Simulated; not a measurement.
**SnMo: from a guess to a relaxed structure**

The task: take a trial cell of SnMo to zero force and stress.

Program: an electronic-structure code. Level of theory: DFT PBE, scalar-relativistic, plane waves, PAW. These are calculated values, not measurements.

### 1 The structure to begin with

The structure is cubic, space group Fm-3m (No. 225). The conventional cell has a = 5.558 Å, b = 5.558 Å, c = 5.558 Å, α = 90.00°, β = 90.00°, γ = 90.00°. Around Sn (site symmetry m-3m) lie 6 Mo at 2.78 Å. Mo (site symmetry m-3m) is surrounded by 6 Sn at 2.78 Å.

As a file:

```
Sn Mo
1.0
     0.00000    2.77902    2.77902
     2.77902    0.00000    2.77902
     2.77902    2.77902    0.00000
Sn Mo
1 1
Direct
  0.50000 0.50000 0.50000
  0.00000 0.00000 0.00000
```

Recipe of the guess: species swapped into a database cell of GeSe (Fm-3m, No. 225), with Mo on the Ge sites and Sn on the Se sites. The dimensions are guesses.

### 2 A first look at the guess

input.yaml reads:

```yaml
crystal:
  lattice:
    - [0.0, 2.77902221, 2.77902221]
    - [2.77902221, 0.0, 2.77902221]
    - [2.77902221, 2.77902221, 0.0]
  atoms:
    - { symbol: Sn, position: [0.5, 0.5, 0.5] }
    - { symbol: Mo, position: [0.0, 0.0, 0.0] }
basis:
  ecutwfc: 420
kpoints:
  mp_grid: { grid: [6, 6, 6] }
hamiltonian:
  xc: pbe
scf:
  occupations: { method: gaussian, width: 0.1 }
  lower_state_search: "off"
output:
  forces: true
  stress: true
  eigenvalues: true
```

Started as:

```bash
dft run input.yaml --threads 1 --pin off --max-ram 2560MiB --backend cpu --events-out ev --progress --plain --runs-dir out
```

Standard output, cut to the lines that bear on the results:

```text
Warning: RAYON_NUM_THREADS=1 ignored (pool sized by the plan → 1); use --threads N
[...]
Pseudopotentials: kind: paw
Pseudopotential: Sn, paw, valence charge 14, recommended cutoff 420 eV (normal), Sn.paw
Pseudopotential: Mo, paw, valence charge 14, recommended cutoff 420 eV (normal), Mo.paw
Functional definition: PBE
[...]
Crystal: 2 atoms, lattice volume = 42.925 Å³
Basis set: ecut = 420 eV, 869 PW (Γ), exchange–correlation on 54×54×54 points (8 copies of the dense FFT grid, shifted against one another)
Bands: 18, of which v1, the nominal top of the filled ones, is band 14 counted from 1 (13 counted from 0)
Symmetry: 48 space group operations
Space group: Fm-3m (ITA 225), of the structure as read, at distance tolerance 3.5e-5 Å
[...]
SCF converged after 6 iterations
Free energy (F): -10978.392933 eV
[...]
E sigma→0 (E₀):  -10978.383552 eV
Entropy (-TS):   -0.018763 eV (-9.381 meV/atom)
Fermi energy:    14.260893 eV
[...]
--- Forces (eV/Å), atoms counted from 1 ---
  atom   1  Sn     0.00000000    -0.00000000     0.00000000
  atom   2  Mo    -0.00000000     0.00000000     0.00000000
[...]
--- Stress (GPa, compression-positive) ---
       -2.371172      -0.000000      -0.000000
       -0.000000      -2.371172       0.000000
        0.000000      -0.000000      -2.371172
  P = ⅓ Tr σ = -2.3712 GPa (-23.712 kbar)
--- Band table (eV; the first three rows and the last of 16) ---
  k-point 0: bands = ["-46.6282", "-20.7334", "-20.7334", "-20.7334", "-6.8922", "-6.8922", "-6.8054", "-6.8054", "-6.8054", "4.2366", "13.2438", "13.2438", "13.2438", "13.7476", "13.7476", "17.5350", "17.5350", "17.5350"]
[...]
```

Run time: 1 s. Hardware: 1 thread of Arm Neoverse V1, shared host; peak memory 0.29 GiB.

From the probe: pressure -2.4 GPa, largest force 0.00 eV/Å, gap on this mesh none (metal). The relaxation goes to the converged mesh at once.

### 3 Spin check on a coarse mesh

Changes to input.yaml since step 2:

```diff
@@ -7,3 +7,3 @@
     - { symbol: Sn, position: [0.5, 0.5, 0.5] }
-    - { symbol: Mo, position: [0.0, 0.0, 0.0] }
+    - { symbol: Mo, position: [0.0, 0.0, 0.0], spin: 1.0 }
 basis:
@@ -21 +21,4 @@
   eigenvalues: true
+  populations: true
+magnetization:
+  spin_polarized: true
```

Started as:

```bash
dft run input.yaml --threads 1 --pin off --max-ram 2560MiB --backend cpu --events-out ev --progress --plain --runs-dir out
```

Standard output, cut to the lines that bear on the results:

```text
[...]
SCF converged after 15 iterations
Magnetization: 1.3953 μB (14.6977 up, 13.3023 down)
Absolute magnetization: 1.5224 μB (∫|ρ↑−ρ↓|, with the PAW one-centre terms)
Spin contamination: 0.0209 ħ² per cell (⟨S²⟩ above its minimum at these occupations)
Per-site moments (μB) at R_I (Å): [(-0.04040988896944578, 1.146346661625), (1.2166003928142008, 1.146346661625)]
Free energy (F): -10978.459526 eV
[...]
  P = ⅓ Tr σ = -0.6624 GPa (-6.624 kbar)
--- Band table (eV; the first three rows and the last of 32) ---
  k-point 0 ↑: bands = ["-46.8963", "-21.0572", "-21.0572", "-21.0572", "-6.9131", "-6.9131", "-6.8236", "-6.8236", "-6.8236", "4.1922", "12.8532", "12.8532", "12.8532", "13.4770", "13.4770", "17.5296", "17.5296", "17.5296", "21.6778"]
[...]
--- Löwdin populations: 2 sites ---
  site symbol       q [e]    m [muB]
     0     Sn     13.9680    -0.1336
     1     Mo     13.9657     1.5255
  spilling = 0.002368 (of n_electrons = 28.000000)
```

Run time: 3.4 s. Hardware: 1 thread of Arm Neoverse V1, shared host; peak memory 0.29 GiB.

By site:

```csv
atom,moment in the atom's sphere (μB),Löwdin electrons
Sn1,-0.04,13.97
Mo2,1.22,13.97
```

The same cell is solved with trial moments on Mo. The largest site moment that stays is 1.22 μB and the cell's total 1.40 μB. The workflow keeps spin only above 0.25 μB on a site, so spin is kept from here on.

(Part 1 of 3 ends here.)
